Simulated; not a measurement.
# BAs (F-43m): relaxations under a series of pressures in Python

How does BAs (F-43m) give way under pressure? Wanted for BAs (F-43m): relaxations under a series of pressures.

Program: an electronic-structure code, driven from Python. Level of theory: DFT PBE, plane waves, PAW. These are calculated values, not measurements.

## (1) The system

The structure is cubic, space group F-43m (No. 216). Conventional cell: a = 4.777 Å, b = 4.777 Å, c = 4.777 Å, α = 90.00°, β = 90.00°, γ = 90.00°. B (site symmetry -43m) is surrounded by 4 As at 2.07 Å. Around As (site symmetry -43m) lie 4 B at 2.07 Å.

The script holds or builds the structure itself.

## (2) Script

Contents of bas.py:

```python
# -*- coding: utf-8 -*-
'''Volume and enthalpy of BAs against pressure.'''

import warnings

import dft as az
import numpy as np
import pandas as pd

def edges_and_angles(cell):
    cell = np.asarray(cell)
    a, b, c = np.linalg.norm(cell, axis=1)
    cosines = cell[1] @ cell[2] / (b * c), cell[0] @ cell[2] / (a * c), cell[0] @ cell[1] / (a * b)
    return (a, b, c, *np.degrees(np.arccos(cosines)))


def main():
    warnings.simplefilter('ignore', az.DeckWarning)

    bas = (
        az.Lattice.of([0.0, 2.3885, 2.3885], [2.3885, 0.0, 2.3885], [2.3885, 2.3885, 0.0])
        .atom('B', [0.0, 0.0, 0.0])
        .atom('As', [0.25, 0.25, 0.25])
    )

    setup = bas.calculation()
    setup = setup.kpoints(9)
    setup = setup.functional(az.Functional.PBE).occupations('fixed')
    setup = setup.scf(max_iterations=150)
    setup = setup.mixing('msr1', preconditioner='resta')

    # H = F + PV, with 1 GPa A^3 = 1/160.21766 eV
    rows = []
    for pressure in [0, 5, 10, 20]:
        res = setup.relax(cell=True, pressure=pressure, max_steps=60).run(threads=1, backend='cpu')
        cell = res.lattice.cell_ang
        n_atoms = len(res.lattice.sites)
        volume = abs(np.linalg.det(cell)) / n_atoms
        enthalpy = res.report['free_energy_ev'] / n_atoms + pressure * volume / 160.21766
        rows.append((pressure, volume, enthalpy, *edges_and_angles(cell)))
        print(f'{pressure} GPa done: {volume:.4f} A^3/atom')

    table = pd.DataFrame(rows, columns=['P_GPa', 'V_A3_atom', 'H_eV_atom', 'a', 'b', 'c', 'alpha', 'beta', 'gamma'])
    print(table.round(4).to_string(index=False))
    p, v = np.array([row[0] for row in rows], float), np.array([row[1] for row in rows])
    print('mean bulk modulus between rows (GPa):', np.round(-np.diff(p) / np.diff(np.log(v)), 1))


if __name__ == '__main__':
    main()
```

## (3) The calls as engine input

The package turns the script's settings into the engine's input (first run):

```yaml
crystal:
  lattice:
    - [0.0, 2.3885, 2.3885]
    - [2.3885, 0.0, 2.3885]
    - [2.3885, 2.3885, 0.0]
  atoms:
    - { symbol: B, position: [0.0, 0.0, 0.0] }
    - { symbol: As, position: [0.25, 0.25, 0.25] }
kpoints:
  mp_grid:
    grid: [9, 9, 9]
hamiltonian:
  xc: pbe
scf:
  max_iter: 150
  mixing:
    algorithm: msr1
    preconditioner: resta
  occupations:
    method: fixed
relax:
  max_steps: 60
  cell:
    p_target: 0.0
```

## (4) The run

On the command line:

```bash
$ python bas.py
```

**Question.** How far does the cell shrink over this series of pressures, and what bulk modulus does the first step imply?

The runs gave:

| quantity | value |
| --- | --- |
| bulk modulus between neighbouring pressures | 142.6 to 188.5 GPa |
| runs compared | 4 |
| range of energy | 88.23 meV/atom |

**Reading.** The crystal stiffens as it is compressed. The volume falls from 13.90 Å³ an atom at 0 GPa to 12.34 at 20 GPa, by 11.2 %. Between 0 and 5 GPa, -V dP/dV is about 143 GPa, a mean over that step. Measured lattice constant a of BAs: 4.7766 Å (300 K; “Thermal expansion coefficients of high thermal conducting BAs and BP materials”, 2019, arxiv:1906.04101). This calculation gives 4.809 Å (+0.7 %). 4 values of this kind are on record (4.7741 to 4.7776 Å); this one was drawn at random among those near their median, those with a stated uncertainty first. That is the cell relaxed with PBE, without thermal expansion or zero-point motion. In run 1, the volume grew by 2.0 % over 2 moves, and the space group stayed F-43m. In run 4, the volume shrank by 9.4 % over 4 moves under the 20 GPa asked, and the space group stayed F-43m. Reading the output:
- At a fixed pressure a relaxation lowers the enthalpy F + PV, while F alone can rise.
- Edges and angles that the script prints are those of the cell as typed, here a primitive one.
- Symmetry holds the cell in this phase, so another phase that may be stable under pressure is not reached.

**Sources of the measured values.**

“Thermal expansion coefficients of high thermal conducting BAs and BP materials”, 2019, arxiv:1906.04101 reports, for a bulk crystal of BAs at 300 K: lattice constant a 4.7766 ± 0.0014 Å.

Run times: 5 timed runs behind this (inputs of 2 atoms) needed 4.4 to 23 s of wall time each (median 5.2 s), on one thread of Intel Xeon Platinum 8124M (Skylake/Cascade Lake). The hosts were shared, so the times are rough. The program was a development build.
